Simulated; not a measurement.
**The first electron to leave Pu⁹⁺**

Aim: remove one electron from each of the outer sub-shells of Pu⁹⁺ ([Hg] 6p5) in turn, let the ion relax, and find the cheapest removal. The parent's configuration is the lowest that an earlier search found at this level.

The numbers are computed with a radial shooting solver on a logarithmic mesh, Libxc functionals (scalar-relativistic Kohn-Sham, LDA (Slater exchange, Perdew-Wang correlation), spin-polarised, spherical densities, finite nucleus; open shells are filled with parallel spins first), except any that are marked as measured or tabulated.

5 further runs of the same task are left out: 5 set aside as unsound or not needed.

## 1. What is computed

| Item | Value |
| --- | --- |
| element | plutonium (Z = 94) |
| charge | +9 |
| electrons | 85 |
| configuration | [Hg] 6p5 |
| nuclear rms radius | 5.8948 fm |

Outer shells as boxes (Hund's rule):

Pu⁹⁺
```
[Hg] core
6p [↑↓][↑↓][↑ ]
```

In the logs a row gives level, spin channel, occupation and eigenvalue; Etot, Ekin, Encl (electron-nucleus), Eh (Hartree) and Exc are energies, all in hartree; err is the last residual, it the number of iterations.

## 2. The parent, Pu⁹⁺

The parent was computed earlier with the same settings: E = -29515.739984 hartree. Its outer levels (eV):

```csv
level,occupation,energy (eV)
5p up,3,-364.22
5p down,3,-364.04
5d up,5,-244.51
5d down,5,-244.25
6s up,1,-171.85
6s down,1,-171.05
6p up,3,-136.90
6p down,2,-136.03
```

## 3. Remove 6p: [Hg] 6p4

Settings of this run:

```text
Z 94
configuration [Hg] 6p4
relativity scalar-relativistic
functional lda,pw
spin polarised
nucleus finite rms 5.8948 fm
c 137.035999084
```

What it wrote:

```text
1s      1   1.0000       -4492.53683478
2s      1   1.0000        -851.97239656
2p      1   3.0000        -704.32333093
3s      1   1.0000        -221.14166616
3p      1   3.0000        -180.34937230
3d      1   5.0000        -145.93258689
4s      1   1.0000         -61.45189374
4p      1   3.0000         -48.11808349
4d      1   5.0000         -35.05820606
4f      1   7.0000         -21.36858480
5s      1   1.0000         -18.29630512
5p      1   3.0000         -14.05370605
5d      1   5.0000          -9.64611200
6s      1   1.0000          -6.92486194
6p      1   3.0000          -5.60926362
1s      2   1.0000       -4492.53128764
2s      2   1.0000        -851.96926582
2p      2   3.0000        -704.31907802
3s      2   1.0000        -221.13812372
3p      2   3.0000        -180.34555268
3d      2   5.0000        -145.92897914
4s      2   1.0000         -61.44664163
4p      2   3.0000         -48.11246443
4d      2   5.0000         -35.05220584
4f      2   7.0000         -21.36253276
5s      2   1.0000         -18.28378677
5p      2   3.0000         -14.03966792
5d      2   5.0000          -9.62591570
6s      2   1.0000          -6.86061270
6p      2   1.0000          -5.53845893
Etot -29510.475068636657
Ekin 34966.52030450046
Encl -74458.68706425038
Eh 10451.472896275074
Exc -469.7812051618122
err 2.4892524194914484e-09
it 15
```

E − E(parent) = 143.27 eV.

## 4. Remove 6s: [Xe] 4f14 5d10 6s1 6p5

Input: that of step 3 with these lines changed.

```diff
@@ -1,3 +1,3 @@
 Z 94
-configuration [Hg] 6p4
+configuration [Xe] 4f14 5d10 6s1 6p5
 relativity scalar-relativistic
```

What it wrote:

```text
1s      1   1.0000       -4492.61105070
2s      1   1.0000        -852.04551158
2p      1   3.0000        -704.39549512
3s      1   1.0000        -221.21576799
3p      1   3.0000        -180.42328293
3d      1   5.0000        -146.00653321
4s      1   1.0000         -61.52554542
4p      1   3.0000         -48.19153675
4d      1   5.0000         -35.13154641
4f      1   7.0000         -21.44197882
5s      1   1.0000         -18.36531590
5p      1   3.0000         -14.12125161
5d      1   5.0000          -9.71069177
6s      1   1.0000          -6.96658613
6p      1   3.0000          -5.64090047
1s      2   1.0000       -4492.60382184
2s      2   1.0000        -852.04154433
2p      2   3.0000        -704.39111495
3s      2   1.0000        -221.21160221
3p      2   3.0000        -180.41898908
3d      2   5.0000        -146.00243951
4s      2   1.0000         -61.51945593
4p      2   3.0000         -48.18493133
4d      2   5.0000         -35.12444649
4f      2   7.0000         -21.43485842
5s      2   1.0000         -18.35094053
5p      2   3.0000         -14.10385331
5d      2   5.0000          -9.68487820
6s      2   0.0000          -6.89938616
6p      2   2.0000          -5.57421986
Etot -29509.151558650254
Ekin 34964.25278311681
Encl -74449.43421433464
Eh 10445.691922525299
Exc -469.66204995772375
err 2.126239461160734e-09
it 15
```

E − E(parent) = 179.28 eV.

## 5. Remove 5d: [Xe] 4f14 5d9 6s2 6p5

Settings of this run:

```text
Z 94
configuration [Xe] 4f14 5d9 6s2 6p5
relativity scalar-relativistic
functional lda,pw
spin polarised
nucleus finite rms 5.8948 fm
c 137.035999084
```

What it wrote:

```text
1s      1   1.0000       -4492.92093513
2s      1   1.0000        -852.38050002
2p      1   3.0000        -704.73026968
3s      1   1.0000        -221.52979173
3p      1   3.0000        -180.73674793
3d      1   5.0000        -146.32516228
4s      1   1.0000         -61.82044329
4p      1   3.0000         -48.48343497
4d      1   5.0000         -35.42294344
4f      1   7.0000         -21.73305250
5s      1   1.0000         -18.61653565
5p      1   3.0000         -14.35174740
5d      1   5.0000          -9.90941117
6s      1   1.0000          -7.04232595
6p      1   3.0000          -5.69387655
1s      2   1.0000       -4492.91763394
2s      2   1.0000        -852.37035767
2p      2   3.0000        -704.72050168
3s      2   1.0000        -221.52311732
3p      2   3.0000        -180.72969713
3d      2   5.0000        -146.31638021
4s      2   1.0000         -61.80922625
4p      2   3.0000         -48.47203806
4d      2   5.0000         -35.41006917
4f      2   7.0000         -21.71968848
5s      2   1.0000         -18.57615773
5p      2   3.0000         -14.30745649
5d      2   4.0000          -9.86279210
6s      2   1.0000          -6.99646672
6p      2   2.0000          -5.65076898
Etot -29506.329291262355
Ekin 34962.87353644414
Encl -74423.38204964942
Eh 10423.343768094932
Exc -469.16454615200917
err 2.348645966800623e-09
it 15
```

E − E(parent) = 256.08 eV.

## 6. Remove 5p: [Kr] 4d10 4f14 5s2 5p5 5d10 6s2 6p5

Settings of this run:

```text
Z 94
configuration [Kr] 4d10 4f14 5s2 5p5 5d10 6s2 6p5
relativity scalar-relativistic
functional lda,pw
spin polarised
nucleus finite rms 5.8948 fm
c 137.035999084
```

What it wrote:

```text
1s      1   1.0000       -4493.09156344
2s      1   1.0000        -852.48765690
2p      1   3.0000        -704.84165592
3s      1   1.0000        -221.63324188
3p      1   3.0000        -180.84066379
3d      1   5.0000        -146.42446589
4s      1   1.0000         -61.92053574
4p      1   3.0000         -48.58298226
4d      1   5.0000         -35.52061813
4f      1   7.0000         -21.83049357
5s      1   1.0000         -18.68519990
5p      1   3.0000         -14.40851487
5d      1   5.0000          -9.95249598
6s      1   1.0000          -7.05397869
6p      1   3.0000          -5.70260729
1s      2   1.0000       -4493.07746622
2s      2   1.0000        -852.47921774
2p      2   3.0000        -704.83043937
3s      2   1.0000        -221.62396922
3p      2   3.0000        -180.83068680
3d      2   5.0000        -146.41490900
4s      2   1.0000         -61.90624947
4p      2   3.0000         -48.56768010
4d      2   5.0000         -35.50390666
4f      2   7.0000         -21.81314965
5s      2   1.0000         -18.63590755
5p      2   2.0000         -14.35896550
5d      2   5.0000          -9.90529514
6s      2   1.0000          -7.01335472
6p      2   2.0000          -5.66249679
Etot -29501.888584962988
Ekin 34957.333458374065
Encl -74406.5228478054
Eh 10416.285330714116
Exc -468.9845262457636
err 2.3904309933348105e-09
it 15
```

E − E(parent) = 376.92 eV.

## 7. What came out

```csv
case,final configuration,Δ-SCF (eV),−ε of the level emptied (eV)
remove 6p,[Hg] 6p4,143.27,136.03
remove 6s,[Xe] 4f14 5d10 6s1 6p5,179.28,171.05
remove 5d,[Xe] 4f14 5d9 6s2 6p5,256.08,244.25
remove 5p,[Kr] 4d10 4f14 5s2 5p5 5d10 6s2 6p5,376.92,364.04
```

In words: The 6p electron leaves first, at 143.27 eV; the next cheapest, 6s, costs 179.28 eV. 6p is also the highest occupied level of the parent. NIST lists 139 eV (theoretical); its ground configuration differs from the one found lowest here for the parent and the ion. Open shells are spherical and high-spin; term and fine-structure splittings are not resolved. Spin-orbit splitting is averaged out at the scalar-relativistic level.

Run times: 5 timed runs behind this took 0.23 to 0.26 s of wall time each (median 0.25 s), on one thread (processor not recorded).
